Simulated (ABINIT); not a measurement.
# WC (P1) in ABINIT: notebook, part 2 of 2

ABINIT 10.8.3 (patched build).

### 3 Single point, PBEsol

run.abi

```
# Pseudopotentials
pp_dirpath "./"
pseudos "W.upf, C.upf"

# Structure
acell 3.1009234508 3.1009234508 4.385368 Angstrom
rprim
     0.0000000000    -0.7071067812    -0.7071067812
     0.0000000000     0.7071067812    -0.7071067812
     1.0000000000     0.0000000000     0.0000000000
ntypat 2
znucl 74 6
natom 4
typat 1 1 2 2
xred
     0.4731661900     0.6227553400     0.4793786200
     0.9731661900     0.1227553400     0.9793786200
     0.5268338100     0.3772446600     0.0206213800
     0.0268338100     0.8772446600     0.5206213800
chkprim 0
chksymtnons 0
tolsym 1.0e-6

# Plane-wave basis
ecut 37.0

# k points
kptopt 1
ngkpt 7 7 4
nshiftk 1
shiftk 0.0 0.0 0.0

# Exchange and correlation
ixc -116133

# Bands and occupations
nband 22
occopt 3
tsmear 0.00183747

# SCF cycle
nstep 100
tolvrs 1.0e-10

# Output
iomode 3
prtwf 0
prteig 0
prtebands 0
enunit 2
prtden 1
prtvha 1
prtvclmb 1
prtpot 1
prtelf 1
```

Potentials or basis: PseudoDojo NC SR PBEsol v0.4.1 standard.

Command:

```console
$ abinit run.abi > log 2>&1
```

run.abo:

```text
.Version 10.8.3 of ABINIT
 Symmetries : the unit cell is not primitive
================================================================================
 Values of the parameters that define the memory need of the present run
     intxc =       0    ionmov =       0      iscf =       7    lmnmax =       8
     lnmax =       8     mgfft =      48  mpssoang =       4    mqgrid =    3001
     natom =       4  nloc_mem =       1    nspden =       1   nspinor =       1
    nsppol =       1      nsym =       2    n1xccc =    2501    ntypat =       2
    occopt =       3   xclevel =       2
       mpw =        3086          nfft =       62208          nkpt =          99
================================================================================
================================================================================

--------------------------------------------------------------------------------
------------- Echo of variables that govern the present computation ------------
--------------------------------------------------------------------------------
 -outvars: echo values of preprocessed input variables --------
            acell      5.8598960594E+00  5.8598960594E+00  8.2871444813E+00 Bohr
              amu      1.83850000E+02  1.20110000E+01
          chkprim           0
      chksymtnons           0
             ecut      3.70000000E+01 Hartree
           enunit           2
                       outvar_i_n : Printing only first  50 k-points.
              ixc     -116133
                       outvar_i_n : Printing only first  50 k-points.
         kptrlatt        7    0    0      0    7    0      0    0    4
          kptrlen      3.31485779E+01
            natom           4
            nband          22
            ngfft          36      36      48
             nkpt          99
            nstep         100
             nsym           2
           ntypat           2
                       prtocc : prtvol=0, do not print more k-points.
           occopt           3
        prtebands           0
           prteig           0
           prtelf           1
           prtpot           1
         prtvclmb           1
           prtvha           1
            prtwf           0
            rprim      0.0000000000E+00 -7.0710678120E-01 -7.0710678120E-01
                       0.0000000000E+00  7.0710678120E-01 -7.0710678120E-01
                       1.0000000000E+00  0.0000000000E+00  0.0000000000E+00
           tolsym      1.00000000E-06
           tolvrs      1.00000000E-10
           tsmear      1.83747000E-03 Hartree
            typat      1  1  2  2
                       outvars : Printing only first  50 k-points.
           xangst      2.1022516600E+00  3.2800173579E-01 -2.4030096041E+00
                       4.2949356600E+00 -1.8646822643E+00 -2.4030096041E+00
                       9.0432339968E-02 -3.2800173578E-01 -1.9823583960E+00
                       2.2831163400E+00  1.8646822643E+00 -1.9823583960E+00
            xcart      3.9726798852E+00  6.1983344946E-01 -4.5410300297E+00
                       8.1162521259E+00 -3.5237387913E+00 -4.5410300297E+00
                       1.7089235546E-01 -6.1983344946E-01 -3.7461144517E+00
                       4.3144645961E+00  3.5237387913E+00 -3.7461144517E+00
             xred      4.7316619000E-01  6.2275534000E-01  4.7937862000E-01
                       9.7316619000E-01  1.2275534000E-01  9.7937862000E-01
                       5.2683381000E-01  3.7724466000E-01  2.0621380000E-02
                       2.6833810000E-02  8.7724466000E-01  5.2062138000E-01
            znucl       74.00000    6.00000

================================================================================
[... 116 lines left out ...]
================================================================================

 ----iterations are completed or convergence reached----

 Mean square residual over all n,k,spin=   40.672E-07; max=  53.706E-04
 reduced coordinates (array xred) for    4 atoms
       0.473166190000      0.622755340000      0.479378620000
       0.973166190000      0.122755340000      0.979378620000
       0.526833810000      0.377244660000      0.020621380000
       0.026833810000      0.877244660000      0.520621380000
 rms dE/dt=  1.0450E+00; max dE/dt=  1.3239E+00; dE/dt below (all hartree)
    1      -1.221070506756      1.323903121602      0.180510434355
    2      -1.221070506756      1.323903121602      0.180510434355
    3       1.221070654491     -1.323903077929     -0.180510368234
    4       1.221070654491     -1.323903077929     -0.180510368234

 cartesian coordinates (angstrom) at end:
    1      2.10225166003216     0.32800173578500    -2.40300960413341
    2      4.29493566003216    -1.86468226425778    -2.40300960413341
    3      0.09043233996784    -0.32800173578500    -1.98235839595216
    4      2.28311633996784     1.86468226425778    -1.98235839595216

 cartesian forces (hartree/bohr) at end:
    1     -0.02178197830399    -0.30709898760377     0.01240867941565
    2     -0.02178197830399    -0.30709898760377     0.01240867941565
    3      0.02178197830399     0.30709898760377    -0.01240867941565
    4      0.02178197830399     0.30709898760377    -0.01240867941565
 frms,max,avg= 1.7789343E-01 3.0709899E-01  -3.989E-09  6.279E-09  1.155E-08 h/b

 cartesian forces (eV/Angstrom) at end:
    1     -1.12007435887535   -15.79166487318167     0.63807995063612
    2     -1.12007435887535   -15.79166487318167     0.63807995063612
    3      1.12007435887535    15.79166487318167    -0.63807995063612
    4      1.12007435887535    15.79166487318167    -0.63807995063612
 frms,max,avg= 9.1476480E+00 1.5791665E+01  -2.051E-07  3.229E-07  5.938E-07 e/A
 length scales=  5.859896059417  5.859896059417  8.287144481320 bohr
              =  3.100923450800  3.100923450800  4.385368000000 angstroms
 Fermi (or HOMO) energy (hartree) =   0.66166   Average Vxc (hartree)=  -0.51495
 Eigenvalues (hartree) for nkpt=  99  k points:
 kpt#   1, nband= 22, wtk=  0.00510, kpt=  0.0000  0.0000  0.0000 (reduced coord)
  -2.07166   -2.06973   -0.78684   -0.77778   -0.77114   -0.75955   -0.75252   -0.74910
   0.10376    0.18656    0.36298    0.41724    0.45563    0.46320    0.47915    0.51524
   0.58537    0.64908    0.74378    0.76683    0.76918    0.78623
      occupation numbers for kpt#   1
   2.00000    2.00000    2.00000    2.00000    2.00000    2.00000    2.00000    2.00000
   2.00000    2.00000    2.00000    2.00000    2.00000    2.00000    2.00000    2.00000
   2.00000    1.99787    0.00000    0.00000    0.00000    0.00000
 prteigrs : prtvol=0 or 1, do not print more k-points.

 Fermi (or HOMO) energy (eV) =  18.00465   Average Vxc (eV)= -14.01249
 Eigenvalues (   eV  ) for nkpt=  99  k points:
 kpt#   1, nband= 22, wtk=  0.00510, kpt=  0.0000  0.0000  0.0000 (reduced coord)
 -56.37271  -56.32030  -21.41104  -21.16455  -20.98372  -20.66852  -20.47712  -20.38396
   2.82357    5.07668    9.87719   11.35370   12.39843   12.60436   13.03844   14.02030
  15.92861   17.66236   20.23931   20.86638   20.93035   21.39433
 prteigrs : prtvol=0 or 1, do not print more k-points.

--- !EnergyTerms
iteration_state     : {dtset: 1, }
comment             : Components of total free energy in Hartree
kinetic             :  5.04751648116895E+01
hartree             :  2.02776513878885E+01
xc                  : -3.75933454143382E+01
Ewald energy        : -1.28545557901441E+02
psp_core            :  4.01353065363150E+00
local_psp           : -9.68710826840428E+01
non_local_psp       :  2.48876306239521E+01
internal            : -1.63356008522660E+02
'-kT*entropy'       : -5.90280249372512E-04
total_energy        : -1.63356598802909E+02
total_energy_eV     : -4.44515950585573E+03
band_energy         : -8.96165660514358E+00
...

 Cartesian components of stress tensor (hartree/bohr^3)
  sigma(1 1)= -1.12387234E-04  sigma(3 2)= -2.48493787E-03
  sigma(2 2)= -6.74736572E-03  sigma(3 1)=  1.65168771E-04
  sigma(3 3)= -2.00073137E-03  sigma(2 1)= -7.86264281E-04

-Cartesian components of stress tensor (GPa)         [Pressure=  8.6895E+01 GPa]
- sigma(1 1)= -3.30654658E+00  sigma(3 2)= -7.31093963E+01
- sigma(2 2)= -1.98514353E+02  sigma(3 1)=  4.85943301E+00
- sigma(3 3)= -5.88635491E+01  sigma(2 1)= -2.31326938E+01

== END DATASET(S) ==============================================================
================================================================================

 -outvars: echo values of variables after computation  --------
            acell      5.8598960594E+00  5.8598960594E+00  8.2871444813E+00 Bohr
           etotal     -1.6335659880E+02
            fcart     -2.1781978304E-02 -3.0709898760E-01  1.2408679416E-02
                      -2.1781978304E-02 -3.0709898760E-01  1.2408679416E-02
                       2.1781978304E-02  3.0709898760E-01 -1.2408679416E-02
                       2.1781978304E-02  3.0709898760E-01 -1.2408679416E-02
            rprim      0.0000000000E+00 -7.0710678120E-01 -7.0710678120E-01
                       0.0000000000E+00  7.0710678120E-01 -7.0710678120E-01
                       1.0000000000E+00  0.0000000000E+00  0.0000000000E+00
           strten     -1.1238723382E-04 -6.7473657187E-03 -2.0007313683E-03
                      -2.4849378737E-03  1.6516877092E-04 -7.8626428137E-04
           xangst      2.1022516600E+00  3.2800173579E-01 -2.4030096041E+00
                       4.2949356600E+00 -1.8646822643E+00 -2.4030096041E+00
                       9.0432339968E-02 -3.2800173578E-01 -1.9823583960E+00
                       2.2831163400E+00  1.8646822643E+00 -1.9823583960E+00
             xred      4.7316619000E-01  6.2275534000E-01  4.7937862000E-01
                       9.7316619000E-01  1.2275534000E-01  9.7937862000E-01
                       5.2683381000E-01  3.7724466000E-01  2.0621380000E-02
                       2.6833810000E-02  8.7724466000E-01  5.2062138000E-01
 Calculation completed.
```

Run time: 4.3 min. Hardware: 1 thread of Arm Neoverse V1, shared host; peak memory 0.17 GiB.

Results:

```
Free energy                                           : -4445.1595 eV
Pressure                                              : 86.9 GPa
Largest force                                         : 15.844 eV/Å
Band gap on the k mesh                                : none (metal or under the smearing width)
Valence electrons inside the program's atomic spheres : W 10.59; C 4.86
```

Forces on the atoms (eV/Å):
```
W    -1.120 -15.792   0.638
W    -1.120 -15.792   0.638
C     1.120  15.792  -0.638
C     1.120  15.792  -0.638
```

Levels at points of the mesh, in eV from the Fermi level:
| k point | band 16 | band 17 | band 18 | band 19 | band 20 | band 21 |
| --- | --- | --- | --- | --- | --- | --- |
| (0.00, 0.00, 0.00) | -3.98 | -2.08 | -0.34 | 2.23 | 2.86 | 2.93 |
| (0.00, 0.00, 0.50) | -4.70 | -1.11 | -1.11 | -0.49 | -0.49 | 3.07 |

Caveat: the pressure on the cell as given is tens of GPa; forces of over 1 eV/Å show positions far from the minimum, so gaps and moduli don't describe the material at rest. The run has no spin-orbit coupling, so splittings on W are missing.
